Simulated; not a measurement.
# C₅H₁₄ClNO₂Zr: single points with varied inputs

How do the results and run time of C₅H₁₄ClNO₂Zr respond when the settings are drawn wide?

The runs use an electronic-structure code, Gaussian basis; the settings change from run to run.

**1. The relaxed structure**

The geometry comes from an earlier relaxation with PBE0-D4 in a triple-zeta def2 set; it is a stationary point, not always the lowest conformer. Zr takes a core potential in def2 sets; no spin-orbit term is included.

SMILES `CC[N](CC)[Zr]([OH])([Cl])[O]C`, 24 atoms, charge 0, spin multiplicity 1.

Atoms are counted from 1 here; the program's logs count them from 0.

Bond lengths: C1–C2 1.514 Å, C1–H11 1.092 Å, C1–H12 1.093 Å, C1–H13 1.092 Å, C2–N3 1.443 Å, C2–H14 1.099 Å, C2–H15 1.101 Å, N3–C4 1.453 Å, N3–Zr6 2.019 Å, C4–C5 1.521 Å, C4–H16 1.100 Å, C4–H17 1.104 Å, C5–H18 1.092 Å, C5–H19 1.093 Å, C5–H20 1.093 Å, Zr6–O7 1.924 Å, Zr6–Cl8 2.397 Å, Zr6–O9 1.914 Å and more. Angles: C2–C1–H11 110.2°, C2–C1–H12 111.1°, C2–C1–H13 111.4°, H11–C1–H12 108.0°, H11–C1–H13 108.1°, H12–C1–H13 107.8°, C1–C2–N3 112.8°, C1–C2–H14 109.0°, C1–C2–H15 109.3°, N3–C2–H14 110.7°, N3–C2–H15 108.8°, H14–C2–H15 106.1°, C2–N3–C4 114.4°, C2–N3–Zr6 137.5°, C4–N3–Zr6 108.1°, N3–C4–C5 114.7°, N3–C4–H16 109.5°, N3–C4–H17 109.1° and more.

Coordinates:

```
C     0.9913   -2.4242   -1.4665
C    -0.2796   -1.9319   -0.8079
N    -0.0525   -0.8189    0.0821
C    -1.2024   -0.4541    0.8915
C    -2.3538    0.1690    0.1176
Zr    1.4790    0.3984    0.5830
O     2.9640    0.1565   -0.6159
Cl    2.0957   -0.1431    2.8351
O     0.8294    2.1993    0.5786
C     0.1341    3.3972    0.6684
H     0.7740   -3.2708   -2.1209
H     1.7202   -2.7513   -0.7204
H     1.4575   -1.6407   -2.0676
H    -1.0065   -1.6642   -1.5881
H    -0.7358   -2.7552   -0.2360
H    -1.5535   -1.3349    1.4492
H    -0.8827    0.2588    1.6711
H    -2.7753   -0.5322   -0.6051
H    -3.1560    0.4671    0.7971
H    -2.0140    1.0537   -0.4262
H     3.7391    0.4279   -1.0998
H    -0.9390    3.2194    0.8060
H     0.2707    3.9885   -0.2432
H     0.4962    3.9857    1.5179
```

**2. PBE0/def2-TZVP**

Set apart from the defaults: the search for lower states set to off.

The input, in.yaml:

```yaml
crystal:
  periodic: [false, false, false]
  atoms:
    - {symbol: C, position_ang: [0.991311, -2.424182, -1.466482]}
    - {symbol: C, position_ang: [-0.279571, -1.931925, -0.807875]}
    - {symbol: N, position_ang: [-0.052545, -0.818913, 0.082113]}
    - {symbol: C, position_ang: [-1.202380, -0.454128, 0.891497]}
    - {symbol: C, position_ang: [-2.353778, 0.168997, 0.117629]}
    - {symbol: Zr, position_ang: [1.478991, 0.398401, 0.582975]}
    - {symbol: O, position_ang: [2.963978, 0.156525, -0.615871]}
    - {symbol: Cl, position_ang: [2.095678, -0.143074, 2.835098]}
    - {symbol: O, position_ang: [0.829435, 2.199265, 0.578643]}
    - {symbol: C, position_ang: [0.134070, 3.397195, 0.668450]}
    - {symbol: H, position_ang: [0.774031, -3.270756, -2.120873]}
    - {symbol: H, position_ang: [1.720200, -2.751320, -0.720427]}
    - {symbol: H, position_ang: [1.457504, -1.640718, -2.067600]}
    - {symbol: H, position_ang: [-1.006480, -1.664223, -1.588146]}
    - {symbol: H, position_ang: [-0.735830, -2.755249, -0.236042]}
    - {symbol: H, position_ang: [-1.553546, -1.334870, 1.449242]}
    - {symbol: H, position_ang: [-0.882686, 0.258775, 1.671108]}
    - {symbol: H, position_ang: [-2.775343, -0.532179, -0.605148]}
    - {symbol: H, position_ang: [-3.156035, 0.467129, 0.797107]}
    - {symbol: H, position_ang: [-2.013998, 1.053696, -0.426219]}
    - {symbol: H, position_ang: [3.739147, 0.427939, -1.099828]}
    - {symbol: H, position_ang: [-0.939006, 3.219441, 0.805955]}
    - {symbol: H, position_ang: [0.270660, 3.988522, -0.243196]}
    - {symbol: H, position_ang: [0.496205, 3.985651, 1.517902]}
basis:
  gaussian: {orbitals: def2-TZVP}
hamiltonian: {xc: {name: PBE0}}
scf: {lower_state_search: off}
output: {forces: true}
```

Launch:

```console
$ dft run in.yaml --threads 4 --pin off --events-out ev --progress --plain --max-ram 66560MiB --backend cuda --devices 0, --max-vram 37GiB
```

The log of the run:

```text
Functional definition: PBE0
  name "PBE0"
  cite "Adamo & Barone, J. Chem. Phys. 110, 6158 (1999) doi:10.1063/1.478522"
  cite "Perdew, Burke & Ernzerhof, Phys. Rev. Lett. 77, 3865 (1996) doi:10.1103/PhysRevLett.77.3865"
  parent pbe
  parameter a = 0.25
  parameter kappa = 0.804
  parameter beta = 0.06672455060314922
  exchange = (1 - a)*pbe_x(kappa = kappa, mu = beta*pi^2/3) + a*exact_x
  correlation = pbe_c(beta = beta)
these checks for a lower state are left out or cut short: stability, starts, cluster_reference, orbital_swaps, neighbouring_geometries, increment
2640 factors; their error is unknown
mean field evaluation 1: about -24770.5833 eV, gradient 1.1e2 eV
mean field evaluation 2: about -24688.0081 eV, gradient 2.3e2 eV
mean field evaluation 4: about -24794.5347 eV, gradient 1.2e1 eV
mean field evaluation 8: about -24794.8598 eV, gradient 1.2e-1 eV
mean field evaluation 16: about -24794.8988 eV, gradient 7.6e-4 eV
mean field -24794.89879451 eV, -911.1957241122 hartree, gradient 9.1e-6 eV, S^2 0.000000; 0 other end points of the search recorded, 0 dependent functions left out
the calculation of the forces begins
reference -24794.89885731 eV, -911.1957264201 hartree; 48, 48 occupied and 361, 361 virtual orbitals, 2640 factors
Total energy: -24794.89885731 eV, -911.1957264201 hartree
Atom 0 at     0.991311    -2.424182    -1.466482 Å, force     0.005487    -0.015879    -0.013223 eV/Å
Atom 1 at    -0.279571    -1.931925    -0.807875 Å, force    -0.006041    -0.018421    -0.010587 eV/Å
Atom 2 at    -0.052545    -0.818913     0.082113 Å, force    -0.018113    -0.019043    -0.006434 eV/Å
Atom 3 at    -1.202380    -0.454128     0.891497 Å, force    -0.018594    -0.004316     0.007878 eV/Å
Atom 4 at    -2.353778     0.168997     0.117629 Å, force    -0.024536     0.001589    -0.000619 eV/Å
Atom 5 at     1.478991     0.398401     0.582975 Å, force     0.031288     0.006269     0.021484 eV/Å
Atom 6 at     2.963978     0.156525    -0.615871 Å, force     0.025825    -0.000258    -0.015308 eV/Å
Atom 7 at     2.095678    -0.143074     2.835098 Å, force     0.023050    -0.004861     0.038172 eV/Å
Atom 8 at     0.829435     2.199265     0.578643 Å, force     0.001393     0.032262    -0.000977 eV/Å
Atom 9 at     0.134070     3.397195     0.668450 Å, force    -0.003509     0.026328     0.000507 eV/Å
Atom 10 at     0.774031    -3.270756    -2.120873 Å, force     0.000261    -0.003733    -0.003049 eV/Å
Atom 11 at     1.720200    -2.751320    -0.720427 Å, force     0.001021    -0.005618    -0.003592 eV/Å
Atom 12 at     1.457504    -1.640718    -2.067600 Å, force     0.001313    -0.004166    -0.004337 eV/Å
Atom 13 at    -1.006480    -1.664223    -1.588146 Å, force    -0.000758    -0.003342    -0.003428 eV/Å
Atom 14 at    -0.735830    -2.755249    -0.236042 Å, force    -0.000773    -0.004614    -0.001609 eV/Å
Atom 15 at    -1.553546    -1.334870     1.449242 Å, force    -0.004882    -0.002296     0.001813 eV/Å
Atom 16 at    -0.882686     0.258775     1.671108 Å, force    -0.005048    -0.001574     0.001005 eV/Å
Atom 17 at    -2.775343    -0.532179    -0.605148 Å, force    -0.005446     0.000910    -0.000210 eV/Å
Atom 18 at    -3.156035     0.467129     0.797107 Å, force    -0.006529     0.000667     0.000412 eV/Å
Atom 19 at    -2.013998     1.053696    -0.426219 Å, force    -0.008074     0.000370    -0.001585 eV/Å
Atom 20 at     3.739147     0.427939    -1.099828 Å, force     0.012061     0.004968    -0.006359 eV/Å
Atom 21 at    -0.939006     3.219441     0.805955 Å, force     0.001400     0.007524     0.000001 eV/Å
Atom 22 at     0.270660     3.988522    -0.243196 Å, force    -0.000202     0.003546     0.000748 eV/Å
Atom 23 at     0.496205     3.985651     1.517902 Å, force    -0.000592     0.003687    -0.000702 eV/Å
Dipole moment:    -0.307893     0.237505    -0.627913 e Å
Checks for a lower state left out: stability, starts, cluster_reference, orbital_swaps, neighbouring_geometries, increment
```

Run time: 16 s. Hardware: 1 × H100 (card shared with other runs) with 4 threads, shared host.

Largest force 0.045 eV/Å, dipole 3.55 D.

**3. SVWN5/x2c-TZVPPall**

This run has high accuracy.

Changes to in.yaml since step 2:

```diff
@@ -28,5 +28,4 @@
 basis:
-  gaussian: {orbitals: def2-TZVP}
-hamiltonian: {xc: {name: PBE0}}
-scf: {lower_state_search: off}
-output: {forces: true}
+  gaussian: {orbitals: x2c-TZVPPall}
+hamiltonian: {xc: {name: SVWN5}}
+accuracy: high
```

The command is unchanged.

The log of the run:

```text
Functional definition: SVWN5
  name "SVWN5"
  cite "Dirac, Proc. Camb. Phil. Soc. 26, 376 (1930) doi:10.1017/S0305004100016108"
  cite "Slater, Phys. Rev. 81, 385 (1951) doi:10.1103/PhysRev.81.385"
  cite "Vosko, Wilk & Nusair, Can. J. Phys. 58, 1200 (1980) doi:10.1139/p80-159"
  exchange = slater_x
  correlation = vwn5_c
10117 factors; integrals over basis functions are off by at most 2.7e-7 eV
mean field evaluation 1: about -121201.8472 eV, gradient 1.4e2 eV
mean field evaluation 2: about -120903.6203 eV, gradient 3.7e2 eV
mean field evaluation 4: about -121238.5411 eV, gradient 4.1e1 eV
mean field evaluation 8: about -121241.6004 eV, gradient 1.3e0 eV
mean field evaluation 16: about -121241.5926 eV, gradient 1.9e-3 eV
mean field -121241.59264021 eV, -4455.5463490246 hartree, gradient 7.7e-8 eV, S^2 0.000000; 0 other end points of the search recorded, 0 dependent functions left out
reference -121241.59264795 eV, -4455.5463493089 hartree; 62, 62 occupied and 503, 503 virtual orbitals, 10117 factors
Total energy: -121241.59264795 eV, -4455.5463493089 hartree
Relativity: scalar
```

Run time: 48 s. Hardware: 1 × H100 (card shared with other runs) with 4 threads, shared host; peak host memory 2.6 GiB.

**4. PBE-QIDH/def2-SVPD**

This run has charge +1, multiplicity 2, relativity set to none, high accuracy, the search for lower states set to full.

Changes to in.yaml since step 3:

```diff
@@ -28,4 +28,7 @@
 basis:
-  gaussian: {orbitals: x2c-TZVPPall}
-hamiltonian: {xc: {name: SVWN5}}
+  gaussian: {orbitals: def2-SVPD}
+total_charge: 1
+magnetization: {spin_polarized: true, initial_magnetization: 1}
+hamiltonian: {xc: {name: PBE-QIDH}, pseudopotentials: {relativity: none}}
 accuracy: high
+scf: {lower_state_search: full}
```

The command is unchanged.

The log of the run:

```text
Functional definition: PBE-QIDH
  name "PBE-QIDH"
  cite "Brémond, Sancho-García, Pérez-Jiménez & Adamo, J. Chem. Phys. 141, 031101 (2014) doi:10.1063/1.4890314"
  cite "Perdew, Burke & Ernzerhof, Phys. Rev. Lett. 77, 3865 (1996) doi:10.1103/PhysRevLett.77.3865"
  parameter a = 3^(-1/3)
  parameter c = 1/3
  exchange = (1 - a)*pbe_x + a*exact_x
  correlation = (1 - c)*pbe_c + c*(mp2_os + mp2_ss)
6866 factors; integrals over basis functions are off by at most 1.3e-8 eV
mean field evaluation 1: about -24730.3454 eV, gradient 5.8e1 eV
mean field evaluation 2: about -24730.3469 eV, gradient 5.8e1 eV
mean field evaluation 4: about -24743.8645 eV, gradient 1.0e1 eV
mean field evaluation 8: about -24744.4508 eV, gradient 5.9e-1 eV
mean field evaluation 16: about -24744.4598 eV, gradient 6.2e-3 eV
mean field evaluation 32: about -24744.4598 eV, gradient 1.2e-6 eV
mean field evaluation 64: about -24744.3473 eV, gradient 2.7e0 eV
mean field evaluation 96: about -24622.3545 eV, gradient 1.6e2 eV
mean field evaluation 128: about -24744.4598 eV, gradient 9.4e-7 eV
mean field evaluation 160: about -24744.4598 eV, gradient 1.1e-4 eV
mean field evaluation 192: about -24744.4598 eV, gradient 9.1e-3 eV
mean field evaluation 224: about -24744.4503 eV, gradient 5.4e-1 eV
mean field evaluation 256: about -24744.4598 eV, gradient 4.2e-8 eV
mean field evaluation 288: about -24744.4598 eV, gradient 1.6e-6 eV
mean field evaluation 320: about -24744.4598 eV, gradient 1.2e-4 eV
mean field evaluation 352: about -24744.4598 eV, gradient 3.2e-3 eV
mean field -24744.45977309 eV, -909.3421242637 hartree, gradient 5.5e-8 eV, S^2 0.759986; 8 other end points of the search recorded, 0 dependent functions left out
13 core orbitals not correlated: weight in the atoms' cores, before any rotation towards them, 1.000 or more for the frozen orbitals, at most 0.000 for the correlated occupied ones
reference -24744.45977556 eV, -909.3421243546 hartree; 35, 34 occupied and 291, 292 virtual orbitals, 6866 factors
second order -53.13374814 eV of doubles, -0.00000000 eV of singles
Total energy: -24762.17102494 eV, -909.9930007643 hartree
```

Run time: 83 s. Hardware: 1 × H100 (card shared with other runs) with 4 threads, shared host; peak host memory 4.4 GiB.

⟨S²⟩ 0.760.

**5. PBE0/def2-mTZVP**

Options: D4 dispersion.

Changes to in.yaml since step 4:

```diff
@@ -28,7 +28,3 @@
 basis:
-  gaussian: {orbitals: def2-SVPD}
-total_charge: 1
-magnetization: {spin_polarized: true, initial_magnetization: 1}
-hamiltonian: {xc: {name: PBE-QIDH}, pseudopotentials: {relativity: none}}
-accuracy: high
-scf: {lower_state_search: full}
+  gaussian: {orbitals: def2-mTZVP}
+hamiltonian: {xc: {name: PBE0}, dispersion: d4}
```

Launch:

```console
$ dft run in.yaml --threads 4 --pin off --events-out ev --progress --plain --max-ram 66560MiB --backend cpu
```

The log of the run:

```text
Functional definition: PBE0
  name "PBE0"
  cite "Adamo & Barone, J. Chem. Phys. 110, 6158 (1999) doi:10.1063/1.478522"
  cite "Perdew, Burke & Ernzerhof, Phys. Rev. Lett. 77, 3865 (1996) doi:10.1103/PhysRevLett.77.3865"
  parent pbe
  parameter a = 0.25
  parameter kappa = 0.804
  parameter beta = 0.06672455060314922
  exchange = (1 - a)*pbe_x(kappa = kappa, mu = beta*pi^2/3) + a*exact_x
  correlation = pbe_c(beta = beta)
2591 factors; their error is unknown
mean field evaluation 1: about -24769.0047 eV, gradient 1.1e2 eV
mean field evaluation 2: about -24679.0912 eV, gradient 2.4e2 eV
mean field evaluation 4: about -24793.0641 eV, gradient 1.2e1 eV
mean field evaluation 8: about -24793.3948 eV, gradient 1.1e-1 eV
mean field evaluation 16: about -24793.3906 eV, gradient 9.7e-4 eV
mean field -24793.39064571 eV, -911.1403006660 hartree, gradient 4.5e-5 eV, S^2 0.000000; 0 other end points of the search recorded, 0 dependent functions left out
reference -24793.39070932 eV, -911.1403030039 hartree; 48, 48 occupied and 211, 211 virtual orbitals, 2591 factors
Total energy: -24793.97987787 eV, -911.1619545487 hartree
```

Run time: 15 s. Hardware: 4 threads, shared host.

**6. r2SCANh/def2-TZVP**

This run has multiplicity 3, the search for lower states set to light.

Changes to in.yaml since step 5:

```diff
@@ -28,3 +28,5 @@
 basis:
-  gaussian: {orbitals: def2-mTZVP}
-hamiltonian: {xc: {name: PBE0}, dispersion: d4}
+  gaussian: {orbitals: def2-TZVP}
+magnetization: {spin_polarized: true, initial_magnetization: 2}
+hamiltonian: {xc: {name: r2SCANh}}
+scf: {lower_state_search: light}
```

Launch:

```console
$ dft run in.yaml --threads 4 --pin off --events-out ev --progress --plain --max-ram 66560MiB --backend cuda --devices 0, --max-vram 37GiB
```

The log of the run:

```text
Functional definition: r2SCANh
  name "r2SCANh"
  cite "Bursch, Neugebauer, Ehlert & Grimme, J. Chem. Phys. 156, 134105 (2022) doi:10.1063/5.0086040"
  cite "Furness, Kaplan, Ning, Perdew & Sun, J. Phys. Chem. Lett. 11, 8208 (2020) doi:10.1021/acs.jpclett.0c02405"
  cite "Furness, Kaplan, Ning, Perdew & Sun, J. Phys. Chem. Lett. 11, 9248 (2020) doi:10.1021/acs.jpclett.0c03077"
  parent r2scan
  parameter a = 0.1
  parameter k0 = 0.174
  parameter k1 = 0.065
  parameter a1 = 4.9479
  exchange = (1 - a)*r2scan_x(k0 = k0, k1 = k1, a1 = a1) + a*exact_x
  correlation = r2scan_c
2550 factors; their error is unknown
mean field evaluation 1: about -24765.9789 eV, gradient 8.6e1 eV
mean field evaluation 2: about -24564.9699 eV, gradient 2.1e2 eV
mean field evaluation 4: about -24795.1410 eV, gradient 3.2e1 eV
mean field evaluation 8: about -24800.2013 eV, gradient 3.0e0 eV
mean field evaluation 16: about -24800.3065 eV, gradient 2.2e-1 eV
mean field evaluation 32: about -24800.2914 eV, gradient 2.2e-5 eV
mean field evaluation 64: about -24799.5920 eV, gradient 2.5e0 eV
mean field -24800.29141894 eV, -911.3938994046 hartree, gradient 6.1e-6 eV, S^2 2.009238; 10 other end points of the search recorded, 0 dependent functions left out
reference -24800.29145850 eV, -911.3939008587 hartree; 49, 47 occupied and 360, 362 virtual orbitals, 2550 factors
Total energy: -24800.29145850 eV, -911.3939008587 hartree
```

Wall time 41 s (1 × H100 (card shared with other runs) with 4 threads, shared host).

⟨S²⟩ 2.009.

**7. rPW86-PBE/def2-TZVP**

Options: relativity set to none.

Changes to in.yaml since step 6:

```diff
@@ -29,4 +29,3 @@
   gaussian: {orbitals: def2-TZVP}
-magnetization: {spin_polarized: true, initial_magnetization: 2}
-hamiltonian: {xc: {name: r2SCANh}}
-scf: {lower_state_search: light}
+hamiltonian: {xc: {name: rPW86-PBE}, pseudopotentials: {relativity: none}}
+output: {forces: true}
```

Launched as before.

The log of the run:

```text
Functional definition: rPW86-PBE
  name "rPW86-PBE"
  cite "Murray, Lee & Langreth, J. Chem. Theory Comput. 5, 2754 (2009) doi:10.1021/ct900365q"
  cite "Perdew, Burke & Ernzerhof, Phys. Rev. Lett. 77, 3865 (1996) doi:10.1103/PhysRevLett.77.3865"
  parent pbe
  exchange = rpw86_x
  correlation = pbe_c
2550 factors; their error is unknown
mean field evaluation 1: about -24807.2646 eV, gradient 1.4e2 eV
mean field evaluation 2: about -24488.7440 eV, gradient 3.8e2 eV
mean field evaluation 4: about -24844.5578 eV, gradient 4.5e1 eV
mean field evaluation 8: about -24848.5416 eV, gradient 1.2e0 eV
mean field evaluation 16: about -24848.4747 eV, gradient 1.5e-2 eV
mean field -24848.47472209 eV, -913.1646031357 hartree, gradient 4.2e-5 eV, S^2 0.000000; 0 other end points of the search recorded, 0 dependent functions left out
the calculation of the forces begins
reference -24848.47492356 eV, -913.1646105397 hartree; 48, 48 occupied and 361, 361 virtual orbitals, 2550 factors
Total energy: -24848.47492356 eV, -913.1646105397 hartree
Atom 0 at     0.991311    -2.424182    -1.466482 Å, force     0.169353    -0.123135    -0.133402 eV/Å
Atom 1 at    -0.279571    -1.931925    -0.807875 Å, force    -0.155107    -0.216044    -0.160195 eV/Å
Atom 2 at    -0.052545    -0.818913     0.082113 Å, force    -0.066848    -0.166089    -0.103818 eV/Å
Atom 3 at    -1.202380    -0.454128     0.891497 Å, force    -0.181061     0.035172     0.329476 eV/Å
Atom 4 at    -2.353778     0.168997     0.117629 Å, force    -0.223116     0.089002    -0.088403 eV/Å
Atom 5 at     1.478991     0.398401     0.582975 Å, force     0.223635    -0.135654     0.331431 eV/Å
Atom 6 at     2.963978     0.156525    -0.615871 Å, force     0.200067    -0.247324    -0.230712 eV/Å
Atom 7 at     2.095678    -0.143074     2.835098 Å, force     0.130795    -0.097439     0.412916 eV/Å
Atom 8 at     0.829435     2.199265     0.578643 Å, force     0.102454     0.151354    -0.047177 eV/Å
Atom 9 at     0.134070     3.397195     0.668450 Å, force    -0.280331     0.520236     0.031521 eV/Å
Atom 10 at     0.774031    -3.270756    -2.120873 Å, force    -0.012681    -0.112917    -0.091856 eV/Å
Atom 11 at     1.720200    -2.751320    -0.720427 Å, force     0.099958    -0.049575     0.079064 eV/Å
Atom 12 at     1.457504    -1.640718    -2.067600 Å, force     0.069202     0.084560    -0.084072 eV/Å
Atom 13 at    -1.006480    -1.664223    -1.588146 Å, force    -0.116893     0.011690    -0.119262 eV/Å
Atom 14 at    -0.735830    -2.755249    -0.236042 Å, force    -0.082458    -0.129980     0.068128 eV/Å
Atom 15 at    -1.553546    -1.334870     1.449242 Å, force    -0.065101    -0.129340     0.087876 eV/Å
Atom 16 at    -0.882686     0.258775     1.671108 Å, force     0.021212     0.066112     0.095363 eV/Å
Atom 17 at    -2.775343    -0.532179    -0.605148 Å, force    -0.071467    -0.075033    -0.097070 eV/Å
Atom 18 at    -3.156035     0.467129     0.797107 Å, force    -0.117727     0.045024     0.074020 eV/Å
Atom 19 at    -2.013998     1.053696    -0.426219 Å, force     0.020287     0.119435    -0.074748 eV/Å
Atom 20 at     3.739147     0.427939    -1.099828 Å, force     0.455382     0.146268    -0.293196 eV/Å
Atom 21 at    -0.939006     3.219441     0.805955 Å, force    -0.164237     0.003902     0.019264 eV/Å
Atom 22 at     0.270660     3.988522    -0.243196 Å, force     0.006850     0.105931    -0.121101 eV/Å
Atom 23 at     0.496205     3.985651     1.517902 Å, force     0.037834     0.103845     0.115953 eV/Å
Dipole moment:    -0.304085     0.240605    -0.617281 e Å
```

It took 13 s on 1 × H100 (card shared with other runs) with 4 threads, shared host.

Largest force 0.592 eV/Å, dipole 3.50 D.

(Part 1 of 2 ends here.)

Hardware for the timed runs behind this: 4 threads (processor not recorded), plus one NVIDIA H100 GPU for 5 of the runs. Some GPUs were shared with other jobs. The program was a development build.
